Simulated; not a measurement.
# LiH: a relaxation

Wanted: a converged relaxation for LiH, and a check of what comes out. The structure is shown as the input types it.

Program: an electronic-structure code. Level of theory: Kohn-Sham DFT, with the functional, basis and potentials that each input names. These are calculated values, not measurements.

2 further runs of the same task are left out: 1 that didn't finish, 1 set aside as unsound or not needed.

**What is known from experiment.**

Exciton reflection from bulk crystals cleaved in liquid helium places the 1s maximum at 4950 meV for LiH and 5043 meV for LiD at 2 K [3]. Adding the exciton binding energy, taken from the 1s and 2s peaks with a hydrogen-like series, gives interband gaps of 4992 meV and 5095 meV respectively [3]. The transition is assigned as direct, X₁–X₄ [1]. These gaps include zero-point motion. Because the gap widens on deuteration, a static-lattice gap should lie above both values, and above that of LiH by more than the isotope difference itself.

The binding energies are 42 meV in LiH and 52 meV in LiD [3]. An increase of 10 ± 1 meV from ⁷LiH to ⁷LiD is also reported from reflection and luminescence [1], but it may rest on the same spectra and should not be taken as an independent check.

For ⁶LiH at 78 K the gap is 4980 meV [3]. Both temperature and lithium mass differ from the 2 K measurement on LiH, so the 12 meV decrease is not a pure isotope effect.

Incoherent inelastic neutron scattering on polycrystalline powder at 20.1 K gives a hydrogen Einstein frequency of 109.2 ± 0.9 meV [2]. This is the square root of the second moment of the hydrogen-projected phonon density of states, not the energy of a single mode.

Phonon replicas in low-temperature exciton luminescence are spaced by about 140 meV, close to the LO phonon energy in mid-zone [1].

Less certain is the 103 meV isotope shift reported for the exciton line in both emission and reflection [1]. The 1s maxima above differ by only 93 meV; 103 meV is instead the difference between the derived gaps.

Sources

[1] "Direct observation of the e3ffect of isotope-induced disorder on the exciton binding energy in LiHxD1-x mixed crystals" (2008, arXiv:0807.2130)
[2] "Quantum hydrogen vibrational dynamics in LiH: new neutron measurements and variational Monte Carlo simulations" (2004, arXiv:cond-mat/0403322)
[3] "Isotope dependence of band-gap energy" (2008, arXiv:0807.2152)

This is context; the session makes no direct comparison.

### Step 1. The starting structure

Symmetry: Fm-3m, No. 225, cubic system. Conventional cell: a = 4.005 Å, b = 4.005 Å, c = 4.005 Å, α = 90.00°, β = 90.00°, γ = 90.00°. Around Li (site symmetry m-3m) lie 6 H at 2.00 Å. Around H (site symmetry m-3m) lie 6 Li at 2.00 Å.

Coordinates:

```
CELL_PARAMETERS angstrom
0.00000 2.00233 2.00233
2.00233 0.00000 2.00233
2.00233 2.00233 0.00000
ATOMIC_POSITIONS crystal
Li 0.00000 0.00000 0.00000
H 0.50000 0.50000 0.50000
```

### Step 2. The calculation

input.yaml

```yaml
crystal:
  lattice:
    - [0.0, 2.00232776447, 2.00232776447]
    - [2.00232776447, 0.0, 2.00232776447]
    - [2.00232776447, 2.00232776447, 0.0]
  atoms:
    - { symbol: Li, position: [0.0, 0.0, 0.0] }
    - { symbol: H, position: [0.5, 0.5, 0.5] }
kpoints:
  mp_grid: { grid: [10, 10, 10] }
scf:
  occupations: { method: fixed }
  max_iter: 75
hamiltonian:
  xc: r2scan
  pseudopotentials: { kind: nc }
relax:
  f_tol: 0.002
  max_steps: 80
  cell: { p_target: 20 }
output:
  forces: true
  stress: true
magnetization:
  spin_polarized: true
  spin_orbit: true
```

Started as:

```sh
$ dft run input.yaml --threads 1 --pin off --max-ram 2560MiB --backend cpu --events-out ev --progress --plain --runs-dir out
```

The program printed:

```text
Error: 2 input errors — fix all and re-run
  1. inconsistent input (magnetization.spin_orbit, magnetization.noncollinear): true requires noncollinear: true — spin–orbit coupling acts on 2-spinor wavefunctions; set both flags
  2. inconsistent input (magnetization.spin_orbit, hamiltonian.pseudopotentials.kind): true requires a fully-relativistic hamiltonian.pseudopotentials.kind (nc_fr or paw_fr), or kind: all_electron without datasets and paw, which then solves Dirac's equation on LAPW. paw_fr resolves this project's PAW files (source: dft) by j as it reads them
```

Run time: 0.02 s. Hardware: 1 thread of Arm Neoverse V1, shared host; peak memory 0.031 GiB.

### Step 3. Reading the log

The program refused the input before any cycle. It says: «2 input errors — fix all and re-run 1. inconsistent input (magnetization.spin_orbit, magnetization.noncollinear): true requires noncollinear: true — spin–orbit coupling acts on 2-spinor wavefunctions; set both flags»

The suspect setting: magnetization.spin_orbit is true. Spin-orbit coupling needs two-component spinors and fully relativistic potentials, and the input doesn't provide both.

The cure: delete magnetization.spin_orbit (the default then holds).

### Step 4. The mended run

Other changes include scf.max_iter, hamiltonian.pseudopotentials, magnetization.spin_polarized.

Edit input.yaml of step 2 so:

```diff
@@ -12,6 +12,5 @@
   occupations: { method: fixed }
-  max_iter: 75
 hamiltonian:
   xc: r2scan
-  pseudopotentials: { kind: nc }
+  pseudopotentials: { kind: paw }
 relax:
@@ -23,4 +22 @@
   stress: true
-magnetization:
-  spin_polarized: true
-  spin_orbit: true
```

Started as:

```sh
$ dft run input.yaml --threads 1 --pin off --max-ram 2560MiB --backend cpu --events-out ev --progress --plain --runs-dir out
```

The main lines of its log:

```text
[...]
Basis set: ecut = 500 eV, 411 PW (Γ), exchange–correlation on 96×96×96 points (64 copies of the dense FFT grid, shifted against one another)
[...]
k-points: 47 of 1000
[...]
SCF iter   1: F=—  HF=-221.976743 eV  |F-HF|=—  |Δ(HF+E_count)|=         —  Δρ=3.63e-3  dr2=1.54e-3  dr2_τ=2.15e-3  ethr=1.77e-3  ⟨swp⟩=3.9  Hψ=2043  notcnv=0  defer=76
preconditioner: auto → none  [insulator: Δε(μ)=3.340 eV  Ē_g=15.223 eV  n_scr=0 (ndim 8)  ℏωp=13.1 eV  f_vac=0.000  ε∞_Penn≈1.7]
SCF iter   2: F=—  HF=-222.015595 eV  |F-HF|=—  |Δ(HF+E_count)|=   3.89e-2  Δρ=2.93e-3  dr2=1.37e-3  dr2_τ=1.00e-5  ethr=3.86e-5  ⟨swp⟩=2.7  Hψ=921  notcnv=0  defer=87
[...]
relax step   1: F+E_penalty+E_count = -222.01617210 eV  Δ(F+E_penalty+E_count) = +0.000e0 eV  max|allowed force component| = 5.023e-31 eV/Å  Δτ_max = 0.0000 Å  P = +0.021 GPa  Ω = 16.056 Å³  (6 SCF iters, dr2 threshold 1.00e-7 eV, accepted)
[...]
Basis set: ecut = 500 eV, 339 PW (Γ), exchange–correlation on 96×96×96 points (64 copies of the dense FFT grid, shifted against one another)
[...]
relax step   2: F+E_penalty+E_count = -221.97236508 eV  Δ(F+E_penalty+E_count) = +4.381e-2 eV  max|allowed force component| = 2.013e-31 eV/Å  Δτ_max = 0.0000 Å  P = +7.050 GPa  Ω = 13.814 Å³  energy of the carried Pulay correction = +5.879e-4 eV  (5 SCF iters,
[...]
Basis set: ecut = 500 eV, 307 PW (Γ), exchange–correlation on 96×96×96 points (64 copies of the dense FFT grid, shifted against one another)
[...]
relax step   3: F+E_penalty+E_count = -221.81796922 eV  Δ(F+E_penalty+E_count) = +1.544e-1 eV  max|allowed force component| = 1.331e-30 eV/Å  Δτ_max = 0.0000 Å  P = +18.766 GPa  Ω = 11.797 Å³  energy of the carried Pulay correction = +1.198e-3 eV  (6 SCF iters
[...]
relax step   4: F+E_penalty+E_count = -221.79826720 eV  Δ(F+E_penalty+E_count) = +1.970e-2 eV  max|allowed force component| = 1.515e-31 eV/Å  Δτ_max = 0.0000 Å  P = +20.073 GPa  Ω = 11.633 Å³  energy of the carried Pulay correction = +1.251e-3 eV  (4 SCF iters
[...]
relax step   5: F+E_penalty+E_count = -221.79935239 eV  Δ(F+E_penalty+E_count) = -1.085e-3 eV  max|allowed force component| = 5.752e-31 eV/Å  Δτ_max = 0.0000 Å  P = +20.001 GPa  Ω = 11.642 Å³  energy of the carried Pulay correction = +1.248e-3 eV  (3 SCF iters
Basis set: ecut = 500 eV, 307 PW (Γ), exchange–correlation on 80×80×80 points (64 copies of the dense FFT grid, shifted against one another)
[...]
SCF iter   3: F=—  HF=-221.798727 eV  |F-HF|=—  |Δ(HF+E_count)|=   1.70e-6  Δρ=5.80e-6  dr2=5.23e-10  dr2_τ=5.99e-10  ethr=3.49e-9  ⟨swp⟩=2.0  Hψ=376  notcnv=0  defer=7
SCF iter   4: F=-221.798727 eV  HF=-221.798727 eV  |F-HF|=1.40e-10  |Δ(HF+E_count)|=   8.63e-9  Δρ=8.97e-7  dr2=1.78e-11  dr2_τ=8.03e-12  ethr=1.00e-12  ⟨swp⟩=5.0  Hψ=752  notcnv=0
[...]
relax step   6: F+E_penalty+E_count = -221.79872745 eV  Δ(F+E_penalty+E_count) = +6.249e-4 eV  max|allowed force component| = 9.162e-31 eV/Å  Δτ_max = 0.0000 Å  P = +19.965 GPa  Ω = 11.642 Å³  stress off target by 3.54e-2 GPa  SCF on the basis re-selected at t
[...]
SCF converged after 4 iterations
Free energy (F): -221.798727 eV
[...]
E sigma→0 (E₀):  -221.798727 eV
Fermi energy:    2.455743 eV
[...]
  P = ⅓ Tr σ = 19.9646 GPa (199.646 kbar)
--- Relaxed structure (5 steps of the walk, 5 accepted, 1 SCFs on fresh bases) ---
[...]
```

Run time: 4.9 s. Hardware: 1 thread of Arm Neoverse V1, shared host; peak memory 0.27 GiB.

### Step 5. Summary of results

| quantity | value |
| --- | --- |
| first try | refused |
| cause | spin-orbit request without its set-up |
| second try | converged |
| energy (zero set by the potentials) | -221.7987 eV |
| pressure | 19.96 GPa |
| gap on the mesh | 3.33 eV |
| largest force | 0.000 eV/Å |

**Reading.** The mended input goes through.
